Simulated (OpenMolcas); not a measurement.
# Au⁶⁺ among point charges: CASSCF and CASPT2 levels and susceptibility, part 2 of 2

How does a field of 6 point charges split the states of Au⁶⁺, and what χT follows?

OpenMolcas 26.06; ANO-RCC-VDZP, DKH2, active space 5 electrons in 5 orbitals (5d), orbitals: per spin and parity. Surroundings: 6 point charges of -1.5 e arranged as a trigonal antiprism (D3d), 2.16 Å from the ion, with a polar angle of 60.8° against the regular 54.74°. Earlier steps stand in the parts before.

## (7) CASPT2: IPEA 0.25, imaginary shift 0.1 (closed shells correlated: 5s 5p)

Input file a.inp:

```
>>> COPY JOB001 $Project.JobIph
&CASPT2
Multistate=1 1
Frozen=14 16
IPEA=0.25
Imaginary=0.1
MaxIter=60
WThr=0.0 0.3 0.05
PrWF=0.5
NoMix
>>> COPY JOB002 $Project.JobIph
&CASPT2
Multistate=24 1 2 3 4 5 6 7 8 9 10 11 12 13 14 15 16 17 18 19 20 21 22
23 24
NoMult
Frozen=14 16
IPEA=0.25
Imaginary=0.1
MaxIter=60
WThr=0.0 0.3 0.05
PrWF=0.5
NoMix
>>> COPY JOB003 $Project.JobIph
&CASPT2
Multistate=75 1 2 3 4 5 6 7 8 9 10 11 12 13 14 15 16 17 18 19 20 21 22
23 24 25 26 27 28 29 30 31 32 33 34 35 36 37 38 39 40 41 42 43 44 45 46
47 48 49 50 51 52 53 54 55 56 57 58 59 60 61 62 63 64 65 66 67 68 69 70
71 72 73 74 75
NoMult
Frozen=14 16
IPEA=0.25
Imaginary=0.1
MaxIter=60
WThr=0.0 0.3 0.05
PrWF=0.5
NoMix
```

What it wrote:

```text
Orbital specifications:
      -----------------------

      Symmetry species                           1   2
                                                ag  au
      Frozen orbitals                           14  16
      Inactive orbitals                          1   3
      Active orbitals                            5   0
      Secondary orbitals                         7  13
      Deleted orbitals                           0   0
      Number of basis functions                 27  32
Type of calculation                        SS-CASPT2
      Fock operator                              state-specific
      IPEA shift                                 0.25
      Real shift                                 0.00
      Imaginary shift                            0.10
      The input orbitals will be transformed to quasi-canonical
Reference energy:      -18998.1733750551
      E2 (Non-variational):      -0.1461291755
      Shift correction:          -0.0000506495
      E2 (Variational):          -0.1461798250
      Total energy:          -18998.3195548801
      Residual norm:              0.0000005351
      Reference weight:           0.97414
      Contributions to the CASPT2 correlation energy
      Active & Virtual Only:         -0.0314305823
      One Inactive Excited:          -0.0776237706
      Two Inactive Excited:          -0.0370748227
::    CASPT2 Root  1     Total energy: -18998.31955488
Orbital specifications:
      -----------------------

      Symmetry species                           1   2
                                                ag  au
      Frozen orbitals                           14  16
      Inactive orbitals                          1   3
      Active orbitals                            5   0
      Secondary orbitals                         7  13
      Deleted orbitals                           0   0
      Number of basis functions                 27  32
Type of calculation                        SS-CASPT2
      Fock operator                              state-specific
      IPEA shift                                 0.25
      Real shift                                 0.00
      Imaginary shift                            0.10
      The input orbitals will be transformed to quasi-canonical
Reference energy:      -18998.0334673095
      E2 (Non-variational):      -0.1535406578
      Shift correction:          -0.0000570870
      E2 (Variational):          -0.1535977449
      Total energy:          -18998.1870650543
      Residual norm:              0.0000002410
      Reference weight:           0.97248
      Contributions to the CASPT2 correlation energy
      Active & Virtual Only:         -0.0341783581
      One Inactive Excited:          -0.0813712176
      Two Inactive Excited:          -0.0379910821
Reference energy:      -18998.0334673028
      E2 (Non-variational):      -0.1534888391
      Shift correction:          -0.0000572275
      E2 (Variational):          -0.1535460666
      Total energy:          -18998.1870133693
      Residual norm:              0.0000002407
      Reference weight:           0.97249
      Contributions to the CASPT2 correlation energy
      Active & Virtual Only:         -0.0341863515
      One Inactive Excited:          -0.0813194260
      Two Inactive Excited:          -0.0379830615
::    CASPT2 Root  1     Total energy: -18998.18706505
::    CASPT2 Root  2     Total energy: -18998.18701337
::    CASPT2 Root  3     Total energy: -18998.18707268
::    CASPT2 Root  4     Total energy: -18998.18266373
::    CASPT2 Root  5     Total energy: -18998.18254558
::    CASPT2 Root  6     Total energy: -18998.18238839
::    CASPT2 Root  7     Total energy: -18998.18115237
::    CASPT2 Root  8     Total energy: -18998.18120350
::    CASPT2 Root  9     Total energy: -18998.18064602
::    CASPT2 Root 10     Total energy: -18998.16426700
::    CASPT2 Root 11     Total energy: -18998.16416404
::    CASPT2 Root 12     Total energy: -18998.15769191
::    CASPT2 Root 13     Total energy: -18998.15756653
::    CASPT2 Root 14     Total energy: -18998.15613060
::    CASPT2 Root 15     Total energy: -18998.15597126
::    CASPT2 Root 16     Total energy: -18998.14593728
::    CASPT2 Root 17     Total energy: -18998.14595413
::    CASPT2 Root 18     Total energy: -18998.09355059
::    CASPT2 Root 19     Total energy: -18998.09041764
::    CASPT2 Root 20     Total energy: -18998.09042791
::    CASPT2 Root 21     Total energy: -18998.09035102
::    CASPT2 Root 22     Total energy: -18998.08849771
::    CASPT2 Root 23     Total energy: -18998.08350002
::    CASPT2 Root 24     Total energy: -18998.08352241
Orbital specifications:
      -----------------------

      Symmetry species                           1   2
                                                ag  au
      Frozen orbitals                           14  16
      Inactive orbitals                          1   3
      Active orbitals                            5   0
      Secondary orbitals                         7  13
      Deleted orbitals                           0   0
      Number of basis functions                 27  32
Type of calculation                        SS-CASPT2
      Fock operator                              state-specific
      IPEA shift                                 0.25
      Real shift                                 0.00
      Imaginary shift                            0.10
      The input orbitals will be transformed to quasi-canonical
Reference energy:      -18997.9709531614
      E2 (Non-variational):      -0.1529118081
      Shift correction:          -0.0000541430
      E2 (Variational):          -0.1529659511
      Total energy:          -18998.1239191125
      Residual norm:              0.0000001376
      Reference weight:           0.97286
      Contributions to the CASPT2 correlation energy
      Active & Virtual Only:         -0.0319658572
      One Inactive Excited:          -0.0869323809
      Two Inactive Excited:          -0.0340135700
Reference energy:      -18997.9704510080
      E2 (Non-variational):      -0.1529337113
      Shift correction:          -0.0000546819
      E2 (Variational):          -0.1529883932
      Total energy:          -18998.1234394012
      Residual norm:              0.0000001367
      Reference weight:           0.97280
      Contributions to the CASPT2 correlation energy
      Active & Virtual Only:         -0.0319922944
      One Inactive Excited:          -0.0870775688
      Two Inactive Excited:          -0.0338638480
::    CASPT2 Root  1     Total energy: -18998.12391911
::    CASPT2 Root  2     Total energy: -18998.12343940
::    CASPT2 Root  3     Total energy: -18998.12359848
::    CASPT2 Root  4     Total energy: -18998.12129547
::    CASPT2 Root  5     Total energy: -18998.12056109
::    CASPT2 Root  6     Total energy: -18998.12066143
::    CASPT2 Root  7     Total energy: -18998.11938316
::    CASPT2 Root  8     Total energy: -18998.11944997
::    CASPT2 Root  9     Total energy: -18998.11909818
::    CASPT2 Root 10     Total energy: -18998.11792509
::    CASPT2 Root 11     Total energy: -18998.11764421
::    CASPT2 Root 12     Total energy: -18998.11764772
::    CASPT2 Root 13     Total energy: -18998.11640872
::    CASPT2 Root 14     Total energy: -18998.10806423
::    CASPT2 Root 15     Total energy: -18998.10705998
::    CASPT2 Root 16     Total energy: -18998.10705163
::    CASPT2 Root 17     Total energy: -18998.10278502
::    CASPT2 Root 18     Total energy: -18998.10273106
::    CASPT2 Root 19     Total energy: -18998.09659292
::    CASPT2 Root 20     Total energy: -18998.09162890
::    CASPT2 Root 21     Total energy: -18998.09286420
::    CASPT2 Root 22     Total energy: -18998.09283299
::    CASPT2 Root 23     Total energy: -18998.09176044
::    CASPT2 Root 24     Total energy: -18998.08809509
::    CASPT2 Root 25     Total energy: -18998.08805329
::    CASPT2 Root 26     Total energy: -18998.08316084
::    CASPT2 Root 27     Total energy: -18998.08367455
::    CASPT2 Root 28     Total energy: -18998.08366944
::    CASPT2 Root 29     Total energy: -18998.08034786
::    CASPT2 Root 30     Total energy: -18998.08026358
```

This run took 7.8 s in all on 1 thread, shared host.

SS-CASPT2: lowest energy less the reference's lowest, -0.1462 hartree; reference weights 0.967 to 0.974.

Spin-free states, with their symmetry labels:

```csv
state,degeneracy,E (cm-1),free-ion L (%)
6A1,1,0,S (100)
4A2,1,29076,G (86)
4E,2,29084,G (85)
4A1,1,30044,G (98)
4E,2,30087,G (98)
4E,2,30370,G (99)
4A1,1,30487,G (100)
4E,2,34093,P (48)
4E,2,35539,D (92)
4A2,1,35867,P (87)
4A1,1,35902,D (98)
4E,2,38103,D (58)
2A1,1,42937,I (83)
2E,2,43025,I (83)
2A2,1,43513,I (90)
2E,2,43663,I (92)
2E,2,43925,I (94)
2A2,1,43995,I (94)
2A1,1,44253,I (96)
2E,2,44314,I (98)
2A1,1,44585,I (99)
2A1,1,46417,D (55)
2E,2,46638,D (56)
2E,2,47581,D (75)
```

With spin-orbit coupling:

```
E (cm-1)  Degeneracy  Label  2S+1               g
       0           2   E1/2     6  1.64 5.50 5.50
     220           2   E3/2     6  0.00 0.00 5.65
     480           2   E1/2     6  0.12 0.12 9.23
   18510           2   E1/2     4  0.40 3.07 3.07
   20340           2   E3/2     4  0.00 0.00 2.91
   21880           2   E1/2     4  0.13 0.13 4.58
   27480           2   E1/2     4  1.22 3.84 3.84
   28370           2   E3/2     4  0.00 0.00 3.14
   29150           2   E1/2     4  1.92 3.13 3.13
   29220           2   E1/2     4  0.59 0.59 4.03
   30160           2   E3/2     4  0.00 0.01 6.24
   30160           2   E1/2     4  0.21 0.21 6.26
   30810           2   E1/2     4  3.19 3.76 3.76
   31110           2   E3/2     4  0.00 0.00 4.19
   31160           2   E1/2     4  3.41 3.41 5.51
   31420           2   E1/2     4  1.68 4.32 4.32
   31620           2   E3/2     4  0.00 0.00 3.97
   31730           2   E1/2     4  1.36 1.36 9.30
   32300           2   E1/2     4  1.32 3.53 3.53
   32560           2   E1/2     4  1.65 1.65 2.21
   32660           2   E3/2     4  0.00 0.00 4.51
   33450           2   E1/2     4  2.52 2.52 3.41
   33600           2   E3/2     4  0.00 0.00 2.85
   33940           2   E1/2     4  0.82 0.82 6.41
```

Powder χT (cm³ K/mol): 2.00 at 2 K, 2.03 at 5 K, 2.09 at 10 K, 2.20 at 20 K, 2.54 at 50 K, 3.00 at 100 K, 3.30 at 150 K, 3.47 at 200 K, 3.58 at 250 K, 3.65 at 300 K.

## (8) The methods side by side

A. CASSCF
B. SS-CASPT2, IPEA 0.25, imaginary shift 0.1 (closed shells correlated: 5s 5p)

```csv
method,ground state,first gap with spin-orbit (cm-1),χT at 300 K
A,6A1,188.3,3.78
B,6A1,220.4,3.65
```

## (9) Outcome

What follows sums up all 2 parts.

| quantity | value |
| --- | --- |
| method | SS-CASPT2, IPEA 0.25, imaginary shift 0.1 (closed shells correlated: 5s 5p) |
| spin-free ground state | 6A1, 1-fold in its orbital part |
| lowest level | 2-fold E1/2, g = 1.64, 5.50, 5.50 |
| next level | 220.4 cm⁻¹ |
| χT at 300 K | 3.65 cm³ K/mol |
| effective moment at 300 K | 5.40 μB |

Cost by method:

| method | time of its own steps | time with the reference |
| --- | --- | --- |
| A. CASSCF | 24 s | 24 s |
| B. SS-CASPT2, IPEA 0.25, imaginary shift 0.1, +5s 5p | 7.8 s | 32 s |

Times are of one thread on a shared host.

The spin-free ground state (6A1) comes to 100 % from free-ion S terms and keeps the highest spin of the shell. χT at 300 K is 3.65, against 4.39 cm³ K/mol for the spin alone, so spin-orbit coupling lowers it. An active space of the d shell alone favours high spin; real ions in strong fields can be low spin. CASPT2 does not keep the components of a term degenerate, and the means are used. The field of point charges can differ much from that of real complexes. With metal d orbitals alone active, the gaps between spin states are rough; where two lie within a few thousand cm-1, their order is open. This is an electrostatic model: the charges have no orbitals.
